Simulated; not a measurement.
**CH3BiF2O: single points with varied inputs**

How do the results and run time of CH3BiF2O respond when the settings are drawn wide?

Program: an electronic-structure code, Gaussian basis. Level of theory: the settings change from run to run. These are calculated values, not measurements.

**1. The relaxed structure**

The geometry comes from an earlier relaxation with PBE0-D4 in a triple-zeta def2 set; it is a stationary point, not always the lowest conformer. Bi takes a core potential in def2 sets; no spin-orbit term is included.

SMILES `C[O][Bi]([F])[F]`, 8 atoms, charge 0, spin multiplicity 1.

Atoms are counted from 1 here; the program's logs count them from 0.

Bond lengths: C1–O2 1.417 Å, C1–H6 1.094 Å, C1–H7 1.093 Å, C1–H8 1.094 Å, O2–Bi3 2.018 Å, Bi3–F4 2.003 Å, Bi3–F5 2.003 Å. Angles: O2–C1–H6 111.6°, O2–C1–H7 107.5°, O2–C1–H8 111.6°, H6–C1–H7 108.7°, H6–C1–H8 108.7°, H7–C1–H8 108.7°, C1–O2–Bi3 121.9°, O2–Bi3–F4 96.3°, O2–Bi3–F5 96.2°, F4–Bi3–F5 93.2°.

Geometry (Å):

```mol
CH3BiF2O
  3D, bonds by distance, orders not assigned

  8  7  0  0  0  0  0  0  0  0999 V2000
    0.3608    0.0164    1.0513 C   0  0
    0.8293   -0.7662   -0.0325 O   0  0
    0.0236   -0.6245   -1.8778 Bi  0  0
   -1.8887   -0.7119   -1.2883 F   0  0
    0.0231    1.3767   -1.9611 F   0  0
    0.4741    1.0867    0.8536 H   0  0
    0.9606   -0.2436    1.9268 H   0  0
   -0.6907   -0.1906    1.2723 H   0  0
  1  2  8  0
  2  3  8  0
  3  4  8  0
  3  5  8  0
  1  6  8  0
  1  7  8  0
  1  8  8  0
M  END
```

**2. RPBE/def2-mTZVPP**

Options: multiplicity 3, D4 dispersion, the search for lower states set to full.

in.yaml

```yaml
crystal:
  periodic: [false, false, false]
  atoms:
    - {symbol: C, position_ang: [0.360786, 0.016435, 1.051254]}
    - {symbol: O, position_ang: [0.829322, -0.766225, -0.032535]}
    - {symbol: Bi, position_ang: [0.023593, -0.624496, -1.877783]}
    - {symbol: F, position_ang: [-1.888711, -0.711919, -1.288306]}
    - {symbol: F, position_ang: [0.023123, 1.376725, -1.961118]}
    - {symbol: H, position_ang: [0.474108, 1.086708, 0.853637]}
    - {symbol: H, position_ang: [0.960605, -0.243623, 1.926782]}
    - {symbol: H, position_ang: [-0.690727, -0.190606, 1.272268]}
basis:
  gaussian: {orbitals: def2-mTZVPP}
magnetization: {spin_polarized: true, initial_magnetization: 2}
hamiltonian: {xc: {name: RPBE}, dispersion: d4}
scf: {lower_state_search: full}
output: {forces: true}
```

On the command line:

```console
$ dft run in.yaml --threads 4 --pin off --events-out ev --progress --plain --max-ram 10444MiB
```

Log:

```text
Functional definition: RPBE
  name "RPBE"
  cite "Hammer, Hansen & Nørskov, Phys. Rev. B 59, 7413 (1999) doi:10.1103/PhysRevB.59.7413"
  cite "Perdew, Burke & Ernzerhof, Phys. Rev. Lett. 77, 3865 (1996) doi:10.1103/PhysRevLett.77.3865"
  parameter kappa = 0.804
  parameter beta = 0.06672455060314922
  exchange = rpbe_x(kappa = kappa, mu = beta*pi^2/3)
  correlation = pbe_c(beta = beta)
1145 factors; their error is unknown
mean field evaluation 1: about -14392.9917 eV, gradient 6.1e1 eV
mean field evaluation 2: about -14221.1630 eV, gradient 1.7e2 eV
mean field evaluation 4: about -14402.0949 eV, gradient 4.0e1 eV
mean field evaluation 8: about -14406.7336 eV, gradient 1.9e1 eV
mean field evaluation 16: about -14408.7899 eV, gradient 5.1e-1 eV
mean field evaluation 32: about -14408.8183 eV, gradient 8.1e-6 eV
mean field evaluation 64: about -14408.5060 eV, gradient 4.4e0 eV
mean field evaluation 96: about -14408.7424 eV, gradient 2.3e-1 eV
mean field evaluation 128: about -14408.8180 eV, gradient 3.6e-2 eV
mean field evaluation 160: about -14370.4131 eV, gradient 5.2e1 eV
mean field evaluation 192: about -14407.8833 eV, gradient 1.2e1 eV
mean field evaluation 224: about -14408.6246 eV, gradient 8.5e-1 eV
mean field evaluation 256: about -14404.5649 eV, gradient 3.0e1 eV
mean field evaluation 288: about -14408.3855 eV, gradient 9.1e0 eV
mean field -14408.81829120 eV, -529.5143055539 hartree, gradient 8.1e-6 eV, S^2 2.003350; 18 other end points of the search recorded, 0 dependent functions left out
the calculation of the forces begins
reference -14408.81833851 eV, -529.5143072923 hartree; 30, 28 occupied and 112, 114 virtual orbitals, 1145 factors
Total energy: -14409.40634015 eV, -529.5359159540 hartree
Atom 0 at     0.360786     0.016435     1.051254 Å, force     0.557241     0.016999    -0.257436 eV/Å
Atom 1 at     0.829322    -0.766225    -0.032535 Å, force     1.874632     0.271843     4.003399 eV/Å
Atom 2 at     0.023593    -0.624496    -1.877783 Å, force     1.201438    -4.235766    -4.949971 eV/Å
Atom 3 at    -1.888711    -0.711919    -1.288306 Å, force    -2.542977     0.712566     0.658031 eV/Å
Atom 4 at     0.023123     1.376725    -1.961118 Å, force    -0.527355     3.410016     0.447375 eV/Å
Atom 5 at     0.474108     1.086708     0.853637 Å, force    -0.169359     0.380351    -0.319189 eV/Å
Atom 6 at     0.960605    -0.243623     1.926782 Å, force     0.068370    -0.384440     0.327282 eV/Å
Atom 7 at    -0.690727    -0.190606     1.272268 Å, force    -0.461989    -0.171568     0.090509 eV/Å
Dipole moment:     0.413914    -0.114373     0.501476 e Å
```

Wall time 31 s (4 threads of Arm Neoverse V1, shared host).

Largest force 6.625 eV/Å, dipole 3.17 D, ⟨S²⟩ 2.003.

**3. PBE-QIDH/x2c-TZVPPall**

Options: atoms shaken by 0.08 Å, high accuracy.

in.yaml

```yaml
crystal:
  periodic: [false, false, false]
  atoms:
    - {symbol: C, position_ang: [0.349650, 0.047928, 1.144725]}
    - {symbol: O, position_ang: [0.787417, -0.770330, -0.040477]}
    - {symbol: Bi, position_ang: [0.057333, -0.729010, -1.975780]}
    - {symbol: F, position_ang: [-1.824152, -0.655501, -1.302636]}
    - {symbol: F, position_ang: [0.107014, 1.430179, -1.969044]}
    - {symbol: H, position_ang: [0.372722, 1.189454, 0.928692]}
    - {symbol: H, position_ang: [1.050986, -0.217083, 2.111438]}
    - {symbol: H, position_ang: [-0.797955, -0.217270, 1.240270]}
basis:
  gaussian: {orbitals: x2c-TZVPPall}
hamiltonian: {xc: {name: PBE-QIDH}}
accuracy: high
```

The command is unchanged.

Log:

```text
Functional definition: PBE-QIDH
  name "PBE-QIDH"
  cite "Brémond, Sancho-García, Pérez-Jiménez & Adamo, J. Chem. Phys. 141, 031101 (2014) doi:10.1063/1.4890314"
  cite "Perdew, Burke & Ernzerhof, Phys. Rev. Lett. 77, 3865 (1996) doi:10.1103/PhysRevLett.77.3865"
  parameter a = 3^(-1/3)
  parameter c = 1/3
  exchange = (1 - a)*pbe_x + a*exact_x
  correlation = (1 - c)*pbe_c + c*(mp2_os + mp2_ss)
4265 factors; integrals over basis functions are off by at most 2.1e-7 eV
mean field evaluation 1: about -594618.6490 eV, gradient 6.3e1 eV
mean field evaluation 2: about -594618.7684 eV, gradient 6.3e1 eV
mean field evaluation 4: about -594625.8700 eV, gradient 4.9e0 eV
mean field evaluation 8: about -594625.9365 eV, gradient 7.7e-1 eV
mean field evaluation 16: about -594625.9380 eV, gradient 1.0e-3 eV
mean field -594625.93795349 eV, -21852.1001678539 hartree, gradient 3.2e-8 eV, S^2 0.000000; 0 other end points of the search recorded, 0 dependent functions left out
38 core orbitals not correlated: weight in the atoms' cores, before any rotation towards them, 1.000 or more for the frozen orbitals, at most 0.000 for the correlated occupied ones
reference -594625.93795453 eV, -21852.1001678920 hartree; 21, 21 occupied and 190, 190 virtual orbitals, 4265 factors
second order -41.83049147 eV of doubles, -0.00000000 eV of singles
Total energy: -594639.88145168 eV, -21852.6125819612 hartree
Relativity: scalar
```

Wall time 37 s (4 threads of Arm Neoverse V1, shared host); peak memory 1.9 GiB.

**4. r2SCAN0/def2-mTZVP**

This run has finite nuclei, D3(BJ) with three-body dispersion, relativity set to scalar.

in.yaml

```yaml
crystal:
  periodic: [false, false, false]
  atoms:
    - {symbol: C, position_ang: [0.360786, 0.016435, 1.051254]}
    - {symbol: O, position_ang: [0.829322, -0.766225, -0.032535]}
    - {symbol: Bi, position_ang: [0.023593, -0.624496, -1.877783]}
    - {symbol: F, position_ang: [-1.888711, -0.711919, -1.288306]}
    - {symbol: F, position_ang: [0.023123, 1.376725, -1.961118]}
    - {symbol: H, position_ang: [0.474108, 1.086708, 0.853637]}
    - {symbol: H, position_ang: [0.960605, -0.243623, 1.926782]}
    - {symbol: H, position_ang: [-0.690727, -0.190606, 1.272268]}
basis:
  gaussian: {orbitals: def2-mTZVP, nuclear_model: gaussian}
hamiltonian: {xc: {name: r2SCAN0}, dispersion: d3bjatm, pseudopotentials: {relativity: scalar}}
output: {forces: true}
```

Same command.

Log:

```text
Functional definition: r2SCAN0
  name "r2SCAN0"
  cite "Bursch, Neugebauer, Ehlert & Grimme, J. Chem. Phys. 156, 134105 (2022) doi:10.1063/5.0086040"
  cite "Furness, Kaplan, Ning, Perdew & Sun, J. Phys. Chem. Lett. 11, 8208 (2020) doi:10.1021/acs.jpclett.0c02405"
  cite "Furness, Kaplan, Ning, Perdew & Sun, J. Phys. Chem. Lett. 11, 9248 (2020) doi:10.1021/acs.jpclett.0c03077"
  parent r2scan
  parameter a = 0.25
  parameter k0 = 0.174
  parameter k1 = 0.065
  parameter a1 = 4.9479
  exchange = (1 - a)*r2scan_x(k0 = k0, k1 = k1, a1 = a1) + a*exact_x
  correlation = r2scan_c
1207 factors; integrals over basis functions are off by at most 1.1e-3 eV
mean field evaluation 1: about -14404.1812 eV, gradient 7.4e1 eV
mean field evaluation 2: about -14374.7290 eV, gradient 1.5e2 eV
mean field evaluation 4: about -14413.7620 eV, gradient 1.2e1 eV
mean field evaluation 8: about -14414.1223 eV, gradient 6.2e-1 eV
mean field evaluation 16: about -14414.1232 eV, gradient 8.5e-5 eV
mean field -14414.12315216 eV, -529.7092555982 hartree, gradient 2.5e-5 eV, S^2 0.000000; 0 other end points of the search recorded, 0 dependent functions left out
the calculation of the forces begins
reference -14414.12316175 eV, -529.7092559506 hartree; 29, 29 occupied and 97, 97 virtual orbitals, 1207 factors
Total energy: -14414.17273035 eV, -529.7110775630 hartree
Relativity: scalar
Atom 0 at     0.360786     0.016435     1.051254 Å, force    -0.086207     0.120670     0.129180 eV/Å
Atom 1 at     0.829322    -0.766225    -0.032535 Å, force     0.127258    -0.027373     0.276418 eV/Å
Atom 2 at     0.023593    -0.624496    -1.877783 Å, force     0.267705    -0.380605    -0.418227 eV/Å
Atom 3 at    -1.888711    -0.711919    -1.288306 Å, force    -0.332113     0.029587     0.135571 eV/Å
Atom 4 at     0.023123     1.376725    -1.961118 Å, force    -0.032269     0.358026     0.029143 eV/Å
Atom 5 at     0.474108     1.086708     0.853637 Å, force    -0.013201    -0.159957     0.025151 eV/Å
Atom 6 at     0.960605    -0.243623     1.926782 Å, force    -0.087498     0.033832    -0.140629 eV/Å
Atom 7 at    -0.690727    -0.190606     1.272268 Å, force     0.156325     0.025819    -0.036607 eV/Å
Dipole moment:     0.421287    -0.490277    -0.327947 e Å
```

Wall time 4.2 s (4 threads of Arm Neoverse V1, shared host).

Largest force 0.626 eV/Å, dipole 3.48 D.

**5. wB97X/def2-SVPD**

Set apart from the defaults: coordinates scaled by 1.05, a grid of angular degree 47, relativity set to scalar.

in.yaml

```yaml
crystal:
  periodic: [false, false, false]
  atoms:
    - {symbol: C, position_ang: [0.378826, 0.017257, 1.103817]}
    - {symbol: O, position_ang: [0.870788, -0.804536, -0.034162]}
    - {symbol: Bi, position_ang: [0.024772, -0.655721, -1.971672]}
    - {symbol: F, position_ang: [-1.983147, -0.747515, -1.352721]}
    - {symbol: F, position_ang: [0.024280, 1.445561, -2.059174]}
    - {symbol: H, position_ang: [0.497814, 1.141043, 0.896319]}
    - {symbol: H, position_ang: [1.008635, -0.255804, 2.023121]}
    - {symbol: H, position_ang: [-0.725263, -0.200136, 1.335882]}
basis:
  gaussian: {orbitals: def2-SVPD, final_grid: {core_spheres: 20, valence_spheres: 16, degree: 47}}
hamiltonian: {xc: {name: wB97X}, pseudopotentials: {relativity: scalar}}
```

The command is unchanged.

Log:

```text
Functional definition: wB97X
  name "wB97X"
  cite "Chai & Head-Gordon, J. Chem. Phys. 128, 084106 (2008) doi:10.1063/1.2834918"
  cite "Becke, J. Chem. Phys. 107, 8554 (1997) doi:10.1063/1.475007"
  parameter omega = 0.3/bohr
  parameter cx = 0.157706
  parameter cx1 = 0.726479
  parameter cx2 = 1.04760
  parameter cx3 = -5.70635
  parameter cx4 = 13.2794
  parameter css1 = -4.33879
  parameter css2 = 18.2308
  parameter css3 = -31.7430
  parameter css4 = 17.2901
  parameter cos1 = 2.37031
  parameter cos2 = -11.3995
  parameter cos3 = 6.58405
  parameter cos4 = -3.78132
  # The coefficients of nought are those of the uniform gas.
  exchange = spin_sum(e_x_unif_sr(omega)*poly(b97_u_x, 1 - cx, cx1, cx2, cx3, cx4)) + cx*exact_x_sr(omega)
      + exact_x_lr(omega)
  correlation = spin_sum(e_c_pw_same_spin*poly(b97_u_same, 1, css1, css2, css3, css4))
      + integral(e_c_pw_opposite_spin*poly(b97_u_opposite, 1, cos1, cos2, cos3, cos4))
1295 factors; their error is unknown
474 factors; integrals over basis functions are off by at most 1.9e-5 eV
mean field evaluation 1: about -14398.5158 eV, gradient 6.9e1 eV
mean field evaluation 2: about -14388.0978 eV, gradient 1.1e2 eV
mean field evaluation 4: about -14407.4612 eV, gradient 4.6e0 eV
mean field evaluation 8: about -14407.5104 eV, gradient 7.6e-2 eV
mean field evaluation 16: about -14407.6078 eV, gradient 3.8e-4 eV
mean field -14407.60775232 eV, -529.4698190706 hartree, gradient 2.7e-5 eV, S^2 0.000000; 0 other end points of the search recorded, 0 dependent functions left out
reference -14407.60771459 eV, -529.4698176840 hartree; 29, 29 occupied and 116, 116 virtual orbitals, 1295 factors
Total energy: -14407.60771459 eV, -529.4698176840 hartree
Relativity: scalar
```

It took 4 s on 4 threads of Arm Neoverse V1, shared host.

**6. LC-wPBE/x2c-TZVPPall**

This run has unrestricted orbitals.

in.yaml

```yaml
crystal:
  periodic: [false, false, false]
  atoms:
    - {symbol: C, position_ang: [0.360786, 0.016435, 1.051254]}
    - {symbol: O, position_ang: [0.829322, -0.766225, -0.032535]}
    - {symbol: Bi, position_ang: [0.023593, -0.624496, -1.877783]}
    - {symbol: F, position_ang: [-1.888711, -0.711919, -1.288306]}
    - {symbol: F, position_ang: [0.023123, 1.376725, -1.961118]}
    - {symbol: H, position_ang: [0.474108, 1.086708, 0.853637]}
    - {symbol: H, position_ang: [0.960605, -0.243623, 1.926782]}
    - {symbol: H, position_ang: [-0.690727, -0.190606, 1.272268]}
basis:
  gaussian: {orbitals: x2c-TZVPPall}
magnetization: {spin_polarized: true, initial_magnetization: 0}
hamiltonian: {xc: {name: LC-wPBE}}
output: {forces: true}
```

The command is unchanged.

Log:

```text
Functional definition: LC-wPBE
  name "LC-wPBE"
  cite "Vydrov & Scuseria, J. Chem. Phys. 125, 234109 (2006) doi:10.1063/1.2409292"
  cite "Heyd & Scuseria, J. Chem. Phys. 120, 7274 (2004) doi:10.1063/1.1668634"
  cite "Ernzerhof & Perdew, J. Chem. Phys. 109, 3313 (1998) doi:10.1063/1.476928"
  cite "Perdew, Burke & Ernzerhof, Phys. Rev. Lett. 77, 3865 (1996) doi:10.1103/PhysRevLett.77.3865"
  parent pbe
  parameter omega = 0.4/bohr
  exchange = pbe_x_sr(omega) + exact_x_lr(omega)
  correlation = pbe_c
1657 factors; their error is unknown
371 factors; integrals over basis functions are off by at most 1.7e-5 eV
mean field evaluation 1: about -594694.5699 eV, gradient 5.0e1 eV
mean field evaluation 2: about -594689.3841 eV, gradient 6.9e1 eV
mean field evaluation 4: about -594702.6798 eV, gradient 1.8e0 eV
mean field evaluation 8: about -594702.7014 eV, gradient 4.8e-2 eV
mean field evaluation 16: about -594702.6790 eV, gradient 5.5e-4 eV
mean field -594702.67902386 eV, -21854.9203501729 hartree, gradient 8.8e-5 eV, S^2 0.000000; 0 other end points of the search recorded, 0 dependent functions left out
the calculation of the forces begins
reference -594702.67902386 eV, -21854.9203501731 hartree; 59, 59 occupied and 190, 190 virtual orbitals, 1657 factors
Total energy: -594702.67902386 eV, -21854.9203501731 hartree
Relativity: scalar
Atom 0 at     0.360786     0.016435     1.051254 Å, force     0.005119     0.026292     0.096066 eV/Å
Atom 1 at     0.829322    -0.766225    -0.032535 Å, force    -0.190219     0.066662    -0.331950 eV/Å
Atom 2 at     0.023593    -0.624496    -1.877783 Å, force     0.001048     0.107133     0.336882 eV/Å
Atom 3 at    -1.888711    -0.711919    -1.288306 Å, force     0.160958     0.011230    -0.031793 eV/Å
Atom 4 at     0.023123     1.376725    -1.961118 Å, force     0.001710    -0.161710     0.023143 eV/Å
Atom 5 at     0.474108     1.086708     0.853637 Å, force    -0.001589    -0.085363    -0.000351 eV/Å
Atom 6 at     0.960605    -0.243623     1.926782 Å, force    -0.057068     0.031905    -0.061691 eV/Å
Atom 7 at    -0.690727    -0.190606     1.272268 Å, force     0.080040     0.003850    -0.030306 eV/Å
Dipole moment:     0.389938    -0.466149    -0.341980 e Å
```

Wall time 11 s (4 threads of Arm Neoverse V1, shared host); peak memory 0.78 GiB.

Largest force 0.388 eV/Å, dipole 3.35 D, ⟨S²⟩ 0.000.

**7. SPW92/x2c-TZVPPall**

Options: atoms shaken by 0.08 Å, relativity set to scalar.

in.yaml

```yaml
crystal:
  periodic: [false, false, false]
  atoms:
    - {symbol: C, position_ang: [0.354461, -0.139631, 0.941758]}
    - {symbol: O, position_ang: [0.958819, -0.739482, -0.081465]}
    - {symbol: Bi, position_ang: [0.050442, -0.543600, -1.961723]}
    - {symbol: F, position_ang: [-1.862624, -0.696985, -1.401438]}
    - {symbol: F, position_ang: [0.003733, 1.411671, -1.944192]}
    - {symbol: H, position_ang: [0.584910, 1.052803, 0.842069]}
    - {symbol: H, position_ang: [0.988896, -0.280793, 2.008847]}
    - {symbol: H, position_ang: [-0.737470, -0.231492, 1.312367]}
basis:
  gaussian: {orbitals: x2c-TZVPPall}
hamiltonian: {xc: {name: SPW92}, pseudopotentials: {relativity: scalar}}
output: {forces: true}
```

Launched as before.

Log:

```text
Functional definition: SPW92
  name "SPW92"
  cite "Dirac, Proc. Camb. Phil. Soc. 26, 376 (1930) doi:10.1017/S0305004100016108"
  cite "Slater, Phys. Rev. 81, 385 (1951) doi:10.1103/PhysRev.81.385"
  cite "Perdew & Wang, Phys. Rev. B 45, 13244 (1992) doi:10.1103/PhysRevB.45.13244"
  exchange = slater_x
  correlation = pw_c
1657 factors; their error is unknown
mean field evaluation 1: about -594289.7853 eV, gradient 8.9e1 eV
mean field evaluation 2: about -594124.5184 eV, gradient 2.6e2 eV
mean field evaluation 4: about -594302.5176 eV, gradient 3.4e1 eV
mean field evaluation 8: about -594304.3394 eV, gradient 3.0e-1 eV
mean field evaluation 16: about -594304.3140 eV, gradient 1.7e-2 eV
mean field -594304.31399004 eV, -21840.2807052017 hartree, gradient 3.4e-5 eV, S^2 0.000000; 0 other end points of the search recorded, 0 dependent functions left out
the calculation of the forces begins
reference -594304.31402411 eV, -21840.2807064536 hartree; 59, 59 occupied and 190, 190 virtual orbitals, 1657 factors
Total energy: -594304.31402411 eV, -21840.2807064536 hartree
Relativity: scalar
Atom 0 at     0.354461    -0.139631     0.941758 Å, force     1.182001     4.473447     4.805310 eV/Å
Atom 1 at     0.958819    -0.739482    -0.081465 Å, force    -0.491614    -1.649853    -2.052470 eV/Å
Atom 2 at     0.050442    -0.543600    -1.961723 Å, force     0.422529    -1.057997     0.544394 eV/Å
Atom 3 at    -1.862624    -0.696985    -1.401438 Å, force     0.098862     0.010850     0.088197 eV/Å
Atom 4 at     0.003733     1.411671    -1.944192 Å, force    -0.040269     0.933263     0.033651 eV/Å
Atom 5 at     0.584910     1.052803     0.842069 Å, force    -0.996813    -1.955915     0.256142 eV/Å
Atom 6 at     0.988896    -0.280793     2.008847 Å, force    -1.247284    -0.260654    -2.393546 eV/Å
Atom 7 at    -0.737470    -0.231492     1.312367 Å, force     1.072589    -0.493141    -1.281678 eV/Å
Dipole moment:     0.317619    -0.400243    -0.459071 e Å
```

It took 3.4 s on 4 threads of Arm Neoverse V1, shared host; peak memory 0.45 GiB.

Largest force 6.671 eV/Å, dipole 3.30 D.

**8. revPBE/def2-SVPD**

This run has multiplicity 3, restricted open-shell orbitals, high accuracy.

in.yaml

```yaml
crystal:
  periodic: [false, false, false]
  atoms:
    - {symbol: C, position_ang: [0.360786, 0.016435, 1.051254]}
    - {symbol: O, position_ang: [0.829322, -0.766225, -0.032535]}
    - {symbol: Bi, position_ang: [0.023593, -0.624496, -1.877783]}
    - {symbol: F, position_ang: [-1.888711, -0.711919, -1.288306]}
    - {symbol: F, position_ang: [0.023123, 1.376725, -1.961118]}
    - {symbol: H, position_ang: [0.474108, 1.086708, 0.853637]}
    - {symbol: H, position_ang: [0.960605, -0.243623, 1.926782]}
    - {symbol: H, position_ang: [-0.690727, -0.190606, 1.272268]}
basis:
  gaussian: {orbitals: def2-SVPD}
magnetization: {spin_polarized: false, initial_magnetization: 2}
hamiltonian: {xc: {name: revPBE}}
accuracy: high
```

The command is unchanged.

Log:

```text
Functional definition: revPBE
  name "revPBE"
  cite "Zhang & Yang, Phys. Rev. Lett. 80, 890 (1998) doi:10.1103/PhysRevLett.80.890"
  cite "Perdew, Burke & Ernzerhof, Phys. Rev. Lett. 77, 3865 (1996) doi:10.1103/PhysRevLett.77.3865"
  parameter kappa = 1.245
  parameter beta = 0.06672455060314922
  exchange = pbe_x(kappa = kappa, mu = beta*pi^2/3)
  correlation = pbe_c(beta = beta)
3028 factors; integrals over basis functions are off by at most 3.5e-9 eV
mean field evaluation 1: about -14380.4968 eV, gradient 7.9e1 eV
mean field evaluation 2: about -14380.4969 eV, gradient 7.9e1 eV
mean field evaluation 4: about -14373.7428 eV, gradient 9.9e1 eV
mean field evaluation 8: about -14396.1460 eV, gradient 1.4e1 eV
mean field evaluation 16: about -14396.7448 eV, gradient 1.1e-1 eV
mean field evaluation 32: about -14396.3940 eV, gradient 8.9e0 eV
mean field evaluation 64: about -14396.7361 eV, gradient 1.3e0 eV
mean field evaluation 96: about -14396.7141 eV, gradient 1.5e0 eV
mean field evaluation 128: about -14396.5638 eV, gradient 4.1e0 eV
mean field evaluation 160: about -14396.7318 eV, gradient 2.6e-1 eV
mean field evaluation 192: about -14396.5314 eV, gradient 4.5e0 eV
mean field -14396.75006036 eV, -529.0708062507 hartree, gradient 9.9e-8 eV, S^2 2.000000; 11 other end points of the search recorded, 0 dependent functions left out
reference -14396.75006505 eV, -529.0708064228 hartree; 30, 28 occupied and 115, 117 virtual orbitals, 3028 factors
Total energy: -14396.75006505 eV, -529.0708064228 hartree
```

Run time: 46 s. Hardware: 4 threads of Arm Neoverse V1, shared host; peak memory 0.72 GiB.

[end of part 1 of 2]
